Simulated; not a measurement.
# Be2HgN2: one candidate structure, part 2 of 3

Aim: relax Be2HgN2 from this start, CaSi2Ni2 type (I4/mmm, No. 139), and see where it ends.

DFT PBE, scalar-relativistic, plane waves, PAW.

## (3) A loose first relaxation

A COD entry behind a cell of this session may itself be a prediction, so a difference from it is no test against experiment.

The input, input.yaml:

```yaml
crystal:
  lattice:
    - [-1.7707962533, 1.7707962533, 4.2957465167]
    - [1.7707962533, -1.7707962533, 4.2957465167]
    - [1.7707962533, 1.7707962533, -4.2957465167]
  atoms:
    - { symbol: Be, position: [0.3711, 0.3711, 0.0] }
    - { symbol: Be, position: [0.6289, 0.6289, 0.0] }
    - { symbol: Hg, position: [0.0, 0.0, 0.0] }
    - { symbol: "N", position: [0.25, 0.75, 0.5] }
    - { symbol: "N", position: [0.75, 0.25, 0.5] }
basis:
  ecutwfc: 420
kpoints:
  mp_grid: { grid: [6, 6, 6] }
hamiltonian:
  xc: pbe
scf:
  occupations: { method: gaussian, width: 0.1 }
  lower_state_search: "off"
output:
  forces: true
  stress: true
  eigenvalues: true
relax:
  adjacent_minimum: "off"
  f_tol: 0.04
  max_steps: 70
  cell: { stress_tol: 0.4 }
```

On the command line:

```sh
dft run input.yaml --threads 1 --pin off --max-ram 2560MiB --backend cpu --events-out ev --progress --plain --runs-dir out
```

The log of the run:

```text
Warning: RAYON_NUM_THREADS=1 ignored (pool sized by the plan → 1); use --threads N
Engine: dft, aarch64-unknown-linux-gnu
Pseudopotentials: kind: paw
Pseudopotential: Be, paw, valence charge 2, recommended cutoff 420 eV (normal), Be.paw
Pseudopotential: Hg, paw, valence charge 20, recommended cutoff 420 eV (normal), Hg.paw
Pseudopotential: N, paw, valence charge 5, recommended cutoff 420 eV (normal), N.paw
Functional definition: PBE
  parameter kappa = 0.804
  parameter beta = 0.06672455060314922
  exchange = pbe_x(kappa = kappa, mu = beta*pi^2/3)
  correlation = pbe_c(beta = beta)
Crystal: 5 atoms, lattice volume = 53.881 Å³
Basis set: ecut = 420 eV, 1071 PW (Γ), exchange–correlation on 72×72×72 points (8 copies of the dense FFT grid, shifted against one another)
Bands: 22, of which v1, the nominal top of the filled ones, is band 17 counted from 1 (16 counted from 0)
Symmetry: 16 space group operations
Space group: I4/mmm (ITA 139), of the structure as read, at distance tolerance 3.8e-5 Å
k-points: 30 of 216
Non-local potential: Be, projectors of the file, l = 0: 2, l = 1: 2, l = 2: 1
Non-local potential: Hg, projectors of the file, l = 0: 3, l = 1: 2, l = 2: 2, l = 3: 1
Non-local potential: N, projectors of the file, l = 0: 2, l = 1: 2, l = 2: 1
PAW form: soft (Blöchl's): semilocal exchange-correlation on the pseudo side does not see the compensation charge
PAW one-centre angular grid: Be, 110 points (default); XC on 64 Gauss nodes
PAW one-centre angular grid: Hg, 590 points (default); XC on 64 Gauss nodes
PAW one-centre angular grid: N, 110 points (default); XC on 64 Gauss nodes
Initial density: superposition of atomic densities (neutral atoms: chi_scale 0, normalization atom), corrected by the library's trained network
Initial wavefunctions: pseudopotential atomic-orbital guess
Functional: x = pbe(κ = 0.804, μ = 0.2195149727645171), c = pbe(β = 0.06672455060314922)
SCF iter   1: F=—  HF=-14761.831286 eV  |F-HF|=—  |Δ(HF+E_count)|=         —  Δρ=5.02e-3  dr2=2.29e-2  ethr=1.77e-3  ⟨swp⟩=5.3  Hψ=3025  notcnv=0
preconditioner: auto → Kerker (q_TF=auto, 2.527 Å⁻¹)  [metal: Δε(μ)=0.051 eV  Ē_g=10.060 eV  σ=0.100 eV  W_gap=0.26  n_scr=14 (ndim 8)  ℏωp=25.8 eV  f_vac=0.000  D(μ)=4.44/eV (n_scr^D=52)]
SCF iter   2: F=—  HF=-14761.829245 eV  |F-HF|=—  |Δ(HF+E_count)|=   2.04e-3  Δρ=1.94e-3  dr2=3.37e-3  ethr=6.74e-5  ⟨swp⟩=1.0  Hψ=900  notcnv=0
SCF iter   3: F=—  HF=-14761.828834 eV  |F-HF|=—  |Δ(HF+E_count)|=   4.11e-4  Δρ=7.60e-4  dr2=4.64e-4  ethr=9.90e-6  ⟨swp⟩=1.0  Hψ=648  notcnv=0
SCF iter   4: F=—  HF=-14761.828752 eV  |F-HF|=—  |Δ(HF+E_count)|=   8.18e-5  Δρ=1.52e-4  dr2=9.66e-6  ethr=1.36e-6  ⟨swp⟩=2.3  Hψ=903  notcnv=0
SCF iter   5: F=—  HF=-14761.828753 eV  |F-HF|=—  |Δ(HF+E_count)|=   3.71e-7  Δρ=2.99e-5  dr2=6.11e-7  ethr=2.84e-8  ⟨swp⟩=2.6  Hψ=1009  notcnv=0
SCF iter   6: F=-14761.828753 eV  HF=-14761.828753 eV  |F-HF|=3.16e-9  |Δ(HF+E_count)|=   6.33e-8  Δρ=6.83e-6  dr2=2.39e-8  ethr=2.94e-10  ⟨swp⟩=5.9  Hψ=2658  notcnv=0
SCF 1 converged in 6 iterations: F = -14761.828753 eV  dr2 = 2.39e-8
relax step   1: F+E_penalty+E_count = -14761.82875257 eV  Δ(F+E_penalty+E_count) = +0.000e0 eV  max|allowed force component| = 2.934e0 eV/Å  Δτ_max = 0.0000 Å  P = -9.075 GPa  Ω = 53.881 Å³  (6 SCF iters, dr2 threshold 1.00e-7 eV, accepted)
Crystal: 5 atoms, lattice volume = 52.454 Å³
Basis set: ecut = 420 eV, 1047 PW (Γ), exchange–correlation on 72×72×72 points (8 copies of the dense FFT grid, shifted against one another)
Initial density: handed on by an earlier stage of this run
Initial wavefunctions: those handed on with the density
SCF iter   1: F=—  HF=-14763.167656 eV  |F-HF|=—  |Δ(HF+E_count)|=         —  Δρ=3.19e-2  dr2=1.06e0  ethr=3.10e-3  ⟨swp⟩=5.6  Hψ=2940  notcnv=0
preconditioner: auto → Kerker (q_TF=auto, 2.538 Å⁻¹)  [metal: Δε(μ)=0.084 eV  Ē_g=10.543 eV  σ=0.100 eV  W_gap=0.44  n_scr=10 (ndim 8)  ℏωp=26.1 eV  f_vac=0.000  D(μ)=1.74/eV (n_scr^D=10)]
SCF iter   2: F=—  HF=-14763.018908 eV  |F-HF|=—  |Δ(HF+E_count)|=   1.49e-1  Δρ=1.47e-2  dr2=2.92e-1  ethr=3.10e-3  ⟨swp⟩=1.9  Hψ=960  notcnv=0  defer=2
SCF iter   3: F=—  HF=-14762.963674 eV  |F-HF|=—  |Δ(HF+E_count)|=   5.52e-2  Δρ=3.84e-3  dr2=6.90e-3  ethr=8.58e-4  ⟨swp⟩=2.1  Hψ=816  notcnv=0  defer=14
SCF iter   4: F=—  HF=-14762.961207 eV  |F-HF|=—  |Δ(HF+E_count)|=   2.47e-3  Δρ=7.78e-4  dr2=8.80e-4  ethr=2.03e-5  ⟨swp⟩=2.2  Hψ=1153  notcnv=0  defer=11
SCF iter   5: F=—  HF=-14762.961021 eV  |F-HF|=—  |Δ(HF+E_count)|=   1.86e-4  Δρ=2.39e-4  dr2=3.93e-5  ethr=2.59e-6  ⟨swp⟩=1.2  Hψ=654  notcnv=0  defer=11
SCF iter   6: F=—  HF=-14762.961007 eV  |F-HF|=—  |Δ(HF+E_count)|=   1.41e-5  Δρ=6.38e-5  dr2=1.52e-6  ethr=1.16e-7  ⟨swp⟩=2.1  Hψ=880  notcnv=0  defer=11
SCF iter   7: F=-14762.961007 eV  HF=-14762.961007 eV  |F-HF|=3.05e-8  |Δ(HF+E_count)|=   1.08e-7  Δρ=1.37e-5  dr2=9.40e-8  ethr=1.47e-9  ⟨swp⟩=6.4  Hψ=2712  notcnv=0
SCF 2 converged in 7 iterations: F = -14762.961007 eV  dr2 = 9.40e-8
relax step   2: F+E_penalty+E_count = -14762.96100710 eV  Δ(F+E_penalty+E_count) = -1.132e0 eV  max|allowed force component| = 2.374e0 eV/Å  Δτ_max = 0.1556 Å  P = -5.239 GPa  Ω = 52.454 Å³  energy of the carried Pulay correction = +3.037e-3 eV  (7 SCF iters, dr2 threshold 5.00e-7 eV, accepted)
Crystal: 5 atoms, lattice volume = 51.393 Å³
Basis set: ecut = 420 eV, 995 PW (Γ), exchange–correlation on 72×72×72 points (8 copies of the dense FFT grid, shifted against one another)
iter 1 solved again at ethr=2.89e-3 eV; its pass at ethr=3.10e-3 eV (dr2=9.82e-1 eV) is discarded
SCF iter   1: F=—  HF=-14764.143459 eV  |F-HF|=—  |Δ(HF+E_count)|=         —  Δρ=3.31e-2  dr2=9.83e-1  ethr=2.89e-3  ⟨swp⟩=1.0  Hψ=3648  notcnv=0
preconditioner: auto → none  [insulator: Δε(μ)=0.146 eV  Ē_g=10.815 eV  σ=0.100 eV  W_gap=0.70  n_scr=10 (ndim 8)  ℏωp=26.4 eV  f_vac=0.000  D(μ)=1.72/eV (n_scr^D=10)  ε∞_Penn≈7.0]
SCF iter   2: F=—  HF=-14763.946349 eV  |F-HF|=—  |Δ(HF+E_count)|=   1.97e-1  Δρ=5.99e-3  dr2=1.87e-2  ethr=2.89e-3  ⟨swp⟩=2.3  Hψ=940  notcnv=0
SCF iter   3: F=—  HF=-14763.944712 eV  |F-HF|=—  |Δ(HF+E_count)|=   1.64e-3  Δρ=1.83e-3  dr2=9.93e-4  ethr=5.49e-5  ⟨swp⟩=1.0  Hψ=900  notcnv=0
SCF iter   4: F=—  HF=-14763.945149 eV  |F-HF|=—  |Δ(HF+E_count)|=   4.37e-4  Δρ=4.00e-4  dr2=7.30e-5  ethr=2.92e-6  ⟨swp⟩=2.2  Hψ=946  notcnv=0
SCF iter   5: F=—  HF=-14763.945136 eV  |F-HF|=—  |Δ(HF+E_count)|=   1.30e-5  Δρ=9.80e-5  dr2=3.71e-6  ethr=2.15e-7  ⟨swp⟩=2.0  Hψ=1077  notcnv=0
SCF iter   6: F=-14763.945137 eV  HF=-14763.945137 eV  |F-HF|=3.86e-8  |Δ(HF+E_count)|=   2.99e-7  Δρ=1.42e-5  dr2=4.44e-8  ethr=1.47e-9  ⟨swp⟩=6.1  Hψ=2792  notcnv=0
SCF 3 converged in 6 iterations: F = -14763.945137 eV  dr2 = 4.44e-8
relax step   3: F+E_penalty+E_count = -14763.94513663 eV  Δ(F+E_penalty+E_count) = -9.841e-1 eV  max|allowed force component| = 1.763e0 eV/Å  Δτ_max = 0.1949 Å  P = +3.909 GPa  Ω = 51.393 Å³  energy of the carried Pulay correction = +5.349e-3 eV  (6 SCF iters, dr2 threshold 5.00e-7 eV, accepted)
[... from here on, the SCF cycles and remarks between the steps are left out ...]
relax step   4: F+E_penalty+E_count = -14764.68234834 eV  Δ(F+E_penalty+E_count) = -7.372e-1 eV  max|allowed force component| = 1.301e0 eV/Å  Δτ_max = 0.1925 Å  P = +4.880 GPa  Ω = 54.008 Å³  energy of the carried Pulay correction = -2.665e-4 eV  (7 SCF iters, dr2 threshold 5.00e-7 eV, accepted)
relax step   5: F+E_penalty+E_count = -14765.20305357 eV  Δ(F+E_penalty+E_count) = -5.207e-1 eV  max|allowed force component| = 7.666e-1 eV/Å  Δτ_max = 0.1949 Å  P = +2.623 GPa  Ω = 57.270 Å³  energy of the carried Pulay correction = -6.901e-3 eV  (6 SCF iters, dr2 threshold 5.00e-7 eV, accepted)
relax step   6: F+E_penalty+E_count = -14765.45690901 eV  Δ(F+E_penalty+E_count) = -2.539e-1 eV  max|allowed force component| = 2.699e-1 eV/Å  Δτ_max = 0.1918 Å  P = -0.612 GPa  Ω = 61.441 Å³  energy of the carried Pulay correction = -1.484e-2 eV  (7 SCF iters, dr2 threshold 5.00e-7 eV, accepted)
relax step   7: F+E_penalty+E_count = -14765.48664495 eV  Δ(F+E_penalty+E_count) = -2.974e-2 eV  max|allowed force component| = 3.418e-2 eV/Å  Δτ_max = 0.1012 Å  P = -0.415 GPa  Ω = 62.635 Å³  energy of the carried Pulay correction = -1.701e-2 eV  (7 SCF iters, dr2 threshold 5.00e-7 eV, accepted)
relax step   8: F+E_penalty+E_count = -14765.48804754 eV  Δ(F+E_penalty+E_count) = -1.403e-3 eV  max|allowed force component| = 5.694e-3 eV/Å  Δτ_max = 0.0084 Å  P = -0.002 GPa  Ω = 62.457 Å³  energy of the carried Pulay correction = -1.669e-2 eV  (5 SCF iters, dr2 threshold 5.00e-7 eV, accepted)
relax step   9: F+E_penalty+E_count = -14765.59595869 eV  Δ(F+E_penalty+E_count) = -1.079e-1 eV  max|allowed force component| = 1.220e-2 eV/Å  Δτ_max = 0.0000 Å  P = +1.865 GPa  Ω = 62.457 Å³  stress off target by 4.62e0 GPa  SCF on the basis re-selected at this cell (its energy is not comparable with the rows above)  (8 SCF iters)
relax step  10: F+E_penalty+E_count = -14765.66363513 eV  Δ(F+E_penalty+E_count) = -6.768e-2 eV  max|allowed force component| = 2.513e-2 eV/Å  Δτ_max = 0.0120 Å  P = +0.615 GPa  Ω = 65.021 Å³  energy of the carried Pulay correction = -5.654e-3 eV  (8 SCF iters, dr2 threshold 5.00e-7 eV, accepted)
relax step  11: F+E_penalty+E_count = -14765.74782889 eV  Δ(F+E_penalty+E_count) = -8.419e-2 eV  max|allowed force component| = 3.070e-2 eV/Å  Δτ_max = 0.0219 Å  P = +1.302 GPa  Ω = 66.504 Å³  energy of the carried Pulay correction = -9.611e-3 eV  (8 SCF iters, dr2 threshold 5.00e-7 eV, accepted)
relax step  12: F+E_penalty+E_count = -14765.81873444 eV  Δ(F+E_penalty+E_count) = -7.091e-2 eV  max|allowed force component| = 3.226e-2 eV/Å  Δτ_max = 0.0092 Å  P = +1.717 GPa  Ω = 68.059 Å³  energy of the carried Pulay correction = -1.452e-2 eV  (7 SCF iters, dr2 threshold 5.00e-7 eV, accepted)
relax step  13: F+E_penalty+E_count = -14765.84870440 eV  Δ(F+E_penalty+E_count) = -2.997e-2 eV  max|allowed force component| = 2.628e-2 eV/Å  Δτ_max = 0.0022 Å  P = +0.676 GPa  Ω = 70.398 Å³  energy of the carried Pulay correction = -2.368e-2 eV  (7 SCF iters, dr2 threshold 5.00e-7 eV, accepted)
relax step  14: F+E_penalty+E_count = -14765.84720662 eV  Δ(F+E_penalty+E_count) = +1.498e-3 eV  max|allowed force component| = 7.862e-3 eV/Å  Δτ_max = 0.0121 Å  P = -0.222 GPa  Ω = 71.848 Å³  energy of the carried Pulay correction = -2.981e-2 eV  (5 SCF iters, dr2 threshold 5.00e-7 eV, accepted)
relax step  15: F+E_penalty+E_count = -14765.84923600 eV  Δ(F+E_penalty+E_count) = -2.029e-3 eV  max|allowed force component| = 6.099e-3 eV/Å  Δτ_max = 0.0092 Å  P = +0.032 GPa  Ω = 71.474 Å³  energy of the carried Pulay correction = -2.825e-2 eV  (5 SCF iters, dr2 threshold 4.65e-7 eV, accepted)
relax step  16: F+E_penalty+E_count = -14765.94338473 eV  Δ(F+E_penalty+E_count) = -9.415e-2 eV  max|allowed force component| = 9.065e-3 eV/Å  Δτ_max = 0.0000 Å  P = +1.080 GPa  Ω = 71.474 Å³  stress off target by 3.11e0 GPa  SCF on the basis re-selected at this cell (its energy is not comparable with the rows above)  (7 SCF iters)
relax step  17: F+E_penalty+E_count = -14765.97782167 eV  Δ(F+E_penalty+E_count) = -3.444e-2 eV  max|allowed force component| = 5.845e-4 eV/Å  Δτ_max = 0.0068 Å  P = +0.672 GPa  Ω = 73.908 Å³  energy of the carried Pulay correction = -4.612e-3 eV  (7 SCF iters, dr2 threshold 5.00e-7 eV, accepted)
relax step  18: F+E_penalty+E_count = -14765.99306849 eV  Δ(F+E_penalty+E_count) = -1.525e-2 eV  max|allowed force component| = 4.661e-3 eV/Å  Δτ_max = 0.0031 Å  P = +0.315 GPa  Ω = 76.322 Å³  energy of the carried Pulay correction = -1.039e-2 eV  (8 SCF iters, dr2 threshold 5.00e-7 eV, accepted)
relax step  19: F+E_penalty+E_count = -14765.99332167 eV  Δ(F+E_penalty+E_count) = -2.532e-4 eV  max|allowed force component| = 3.716e-3 eV/Å  Δτ_max = 0.0016 Å  P = +0.053 GPa  Ω = 78.464 Å³  energy of the carried Pulay correction = -1.670e-2 eV  (8 SCF iters, dr2 threshold 5.00e-7 eV, accepted)
relax step  20: F+E_penalty+E_count = -14766.02101874 eV  Δ(F+E_penalty+E_count) = -2.770e-2 eV  max|allowed force component| = 3.532e-3 eV/Å  Δτ_max = 0.0000 Å  P = +0.226 GPa  Ω = 78.464 Å³  stress off target by 7.43e-1 GPa  SCF on the basis re-selected at this cell (its energy is not comparable with the rows above)  (6 SCF iters)
relax step  21: F+E_penalty+E_count = -14766.02441477 eV  Δ(F+E_penalty+E_count) = -3.396e-3 eV  max|allowed force component| = 1.755e-3 eV/Å  Δτ_max = 0.0023 Å  P = +0.114 GPa  Ω = 80.360 Å³  energy of the carried Pulay correction = -3.223e-3 eV  (8 SCF iters, dr2 threshold 5.00e-7 eV, accepted)
relax step  22: F+E_penalty+E_count = -14766.02313758 eV  Δ(F+E_penalty+E_count) = +1.277e-3 eV  max|allowed force component| = 1.125e-4 eV/Å  Δτ_max = 0.0021 Å  P = +0.030 GPa  Ω = 82.094 Å³  energy of the carried Pulay correction = -6.679e-3 eV  (9 SCF iters, accepted)
Basis set: ecut = 420 eV, 1615 PW (Γ), exchange–correlation on 100×100×100 points (8 copies of the dense FFT grid, shifted against one another)
iter 1 solved again at ethr=4.55e-7 eV; its pass at ethr=3.10e-3 eV (dr2=1.55e-4 eV) is discarded
SCF iter   1: F=—  HF=-14766.030318 eV  |F-HF|=—  |Δ(HF+E_count)|=         —  Δρ=3.60e-4  dr2=1.27e-5  ethr=4.55e-7  ⟨swp⟩=2.7  Hψ=4593  notcnv=0
preconditioner: auto → LDOS  [insulator: Δε(μ)=0.135 eV  Ē_g=10.110 eV  σ=0.100 eV  W_gap=0.65  n_scr=20 (ndim 8)  ℏωp=20.9 eV  f_vac=0.088  D(μ)=2.10/eV (n_scr^D=12)  ε∞_Penn≈5.3  β→1.0]
SCF iter   2: F=—  HF=-14766.031730 eV  |F-HF|=—  |Δ(HF+E_count)|=   1.41e-3  Δρ=5.42e-5  dr2=2.48e-6  ethr=3.74e-8  ⟨swp⟩=2.0  Hψ=1051  notcnv=0
SCF iter   3: F=—  HF=-14766.031737 eV  |F-HF|=—  |Δ(HF+E_count)|=   6.99e-6  Δρ=7.97e-6  dr2=7.33e-8  ethr=7.30e-9  ⟨swp⟩=2.0  Hψ=939  notcnv=0
SCF iter   4: F=—  HF=-14766.031737 eV  |F-HF|=—  |Δ(HF+E_count)|=   1.39e-7  Δρ=2.02e-6  dr2=3.44e-9  ethr=2.16e-10  ⟨swp⟩=2.5  Hψ=978  notcnv=0
SCF iter   5: F=-14766.031737 eV  HF=-14766.031737 eV  |F-HF|=1.10e-9  |Δ(HF+E_count)|=  8.55e-11  Δρ=1.38e-6  dr2=1.27e-9  ethr=9.41e-12  ⟨swp⟩=4.2  Hψ=2159  notcnv=0
SCF 23 converged in 5 iterations: F = -14766.031737 eV  dr2 = 1.27e-9
relax step  23: F+E_penalty+E_count = -14766.03173686 eV  Δ(F+E_penalty+E_count) = -8.599e-3 eV  max|allowed force component| = 6.223e-5 eV/Å  Δτ_max = 0.0000 Å  P = +0.070 GPa  Ω = 82.094 Å³  stress off target by 2.26e-1 GPa  SCF on the basis re-selected at this cell (its energy is not comparable with the rows above)  (5 SCF iters)
basis re-selected at this cell: Δ(F+E_penalty+E_count) = -8.599e-3 eV, ΔP = +0.040 GPa vs the last step (what re-selecting the basis moved, of the pressure what is left beyond the Pulay correction that the steps carried, after the strain that the cell walked since its last selection, with what the two solves' SCF thresholds leave and, on support functions, any second-order correction that the steps lacked; it is no measure of the basis error at this ecutwfc). The dense FFT grid was sized anew with the basis: this SCF ran on 50×50×50 points, the steps before it on 48×48×48, so part of this shift can come from that change (see relax.cell in the input reference). This SCF's stress stands 2.26e-1 GPa from its target on what of the cell is left free (relax.cell.stress_tol is 4.00e-1 GPa) and its largest allowed force component is 6.22e-5 eV/Å (relax.f_tol is 4.00e-2 eV/Å): within both
SCF converged after 5 iterations
Free energy (F): -14766.031737 eV
Harris-Foulkes:  -14766.031737 eV  (|F-HF|=1.10e-9)
Internal energy: -14766.021279 eV  (E = F + TS)
E sigma→0 (E₀):  -14766.026508 eV
Entropy (-TS):   -0.010458 eV (-2.092 meV/atom)
Fermi energy:    4.674442 eV
--- Per-component energies (eV) ---
  E_band       = -578.993045
  E_kinetic    = 903.637887
  E_local      = -4129.474310  (includes V_loc(G=0)·N_el)
  E_nonlocal   = 175.426313
  E_hartree    = 1704.915080
  E_xc         = -377.467155
  E_vxc        = -452.681703  (∫ρ·V_xc dr)
  E_paw        = -10319.191208  (= ΣΔE_a)
  E_vpaw       = -485.735024  (= ΣTr[D̂ρ^β])
  E_aug_tail   = 0.001146  (compensation charges beyond the density's cutoff)
  E_ewald      = -2723.869030
  E_smearing   = -0.010458  (= −TS)
  E_closure    = 0.000000  (closes the sum)
  Σ components = -14766.031737   (vs F -14766.031737, Δ=0.00e0)
--- Forces (eV/Å), atoms counted from 1 ---
  atom   1  Be    -0.00000000     0.00000000     0.00006223
  atom   2  Be     0.00000000    -0.00000000    -0.00006223
  atom   3  Hg    -0.00000000     0.00000000    -0.00000000
  atom   4  N      0.00000000     0.00000000     0.00000000
  atom   5  N      0.00000000     0.00000000     0.00000000
  max |Σ_I F_I| component: 3.79e-19 eV/Å
--- Stress (GPa, compression-positive) ---
       -0.007345       0.000000      -0.000000
        0.000000      -0.007345      -0.000000
        0.000000       0.000000       0.226001
  P = ⅓ Tr σ = 0.0704 GPa (0.704 kbar)
--- Band table (eV; the first three rows and the last of 30) ---
  k-point 0: bands = ["-108.6060", "-57.0589", "-57.0589", "-57.0519", "-10.9831", "-6.2822", "-1.3301", "-1.3301", "-1.0605", "-0.8848", "-0.2920", "-0.2920", "-0.1695", "0.4557", "0.7415", "4.4449", "4.4449", "5.4612", "8.3152", "11.5231", "12.6592", "13.9391"]
  k-point 1: bands = ["-108.6059", "-57.0607", "-57.0607", "-57.0516", "-10.6343", "-7.3810", "-1.3889", "-0.8216", "-0.6609", "-0.4141", "-0.3763", "-0.3202", "0.6458", "1.0588", "1.3189", "2.7294", "4.8381", "4.9564", "8.9435", "10.9980", "12.2956", "12.2989"]
  k-point 2: bands = ["-108.6058", "-57.0642", "-57.0642", "-57.0511", "-9.7695", "-8.7046", "-1.5044", "-0.6862", "-0.5598", "-0.5229", "-0.4647", "-0.2465", "-0.1124", "2.5821", "3.3924", "4.0990", "4.2129", "5.7741", "9.0904", "9.6740", "9.7785", "11.4339"]
  k-point 29: bands = ["-108.6060", "-57.0589", "-57.0589", "-57.0519", "-10.9817", "-6.2823", "-1.3250", "-1.3250", "-1.0594", "-0.8861", "-0.2991", "-0.2991", "-0.2797", "-0.1695", "1.9392", "4.4453", "4.4453", "5.4574", "6.7474", "12.6752", "13.8977", "13.9934"]
--- Relaxed structure (19 steps of the walk, 19 accepted, 4 SCFs on fresh bases) ---
  F+E_penalty+E_count = -14766.03173686 eV   max|allowed force component| = 6.223e-5 eV/Å   (the final SCF, on the basis selected at the relaxed cell)
  cell:  # Å, volume = 82.0941 Å³
    - [-1.7133841611882064, 1.7133841611882064, 6.99105504463396]
    - [1.7133841611882064, -1.7133841611882064, 6.99105504463396]
    - [1.7133841611882064, 1.7133841611882064, -6.99105504463396]
  atoms:
    - { symbol: Be, position: [0.24935348553875528, 0.24935348553875528, 2.878562833390877e-34] }
    - { symbol: Be, position: [0.7506465144612444, 0.7506465144612444, 3.889725724571377e-34] }
    - { symbol: Hg, position: [-2.6299006688079972e-18, -2.6299006688079976e-18, -2.7059528295331905e-34] }
    - { symbol: N, position: [0.25, 0.75, 0.5] }
    - { symbol: N, position: [0.75, 0.25, 0.5] }
```

Run time: 85 s. Hardware: 1 thread of Arm Neoverse V1, shared host; peak memory 0.45 GiB.

Step by step:

```
step  E - E(step 1) (eV/cell)  largest force component (eV/Å)  pressure (GPa)  volume (Å³)
   1                   0.0000                          2.9337           -9.08        53.88
   2                  -1.1323                          2.3745           -5.24        52.45
   3                  -2.1164                          1.7626            3.91        51.39
   4                  -2.8536                          1.3011            4.88        54.01
   5                  -3.3743                          0.7666            2.62        57.27
   6                  -3.6282                          0.2699           -0.61        61.44
   7                  -3.6579                          0.0342           -0.41        62.63
   8                  -3.6593                          0.0057            0.00        62.46
   9                  -3.7672                          0.0122            1.87        62.46
  10                  -3.8349                          0.0251            0.62        65.02
  11                  -3.9191                          0.0307            1.30        66.50
  12                  -3.9900                          0.0323            1.72        68.06
  13                  -4.0200                          0.0263            0.68        70.40
  14                  -4.0185                          0.0079           -0.22        71.85
  15                  -4.0205                          0.0061            0.03        71.47
  16                  -4.1146                          0.0091            1.08        71.47
  17                  -4.1491                          0.0006            0.67        73.91
  18                  -4.1643                          0.0047            0.32        76.32
  19                  -4.1646                          0.0037            0.05        78.46
  20                  -4.1923                          0.0035            0.23        78.46
  21                  -4.1957                          0.0018            0.11        80.36
  22                  -4.1944                          0.0001            0.03        82.09
  23                  -4.2030                          0.0001            0.07        82.09
```

Step 1 is the start. Steps 9, 16, 20, 23 each repeat the geometry before them on a plane-wave basis chosen anew, so the energy can jump there without any move. The walk judges its steps with a correction for the finite basis (Pulay term) that this column leaves out, so accepted steps can climb here and lower ones be refused.

Lengths and angles in the start's conventional setting:

|  | before | after | change |
| --- | --- | --- | --- |
| a (Å) | 3.542 | 3.427 | -3.2 % |
| b (Å) | 3.542 | 3.427 | -3.2 % |
| c (Å) | 8.591 | 13.982 | +62.7 % |
| volume (Å³/atom) | 10.78 | 16.42 | +52.4 % |
| shortest distance (Å) | 2.054 | 1.713 | -16.6 % |
| space group (0.01 Å) | I4/mmm | I4/mmm | same |

Forces and stress were held to the start's 16 operations: a distortion of lower symmetry was not tested.

(Part 2 of 3 ends here.)
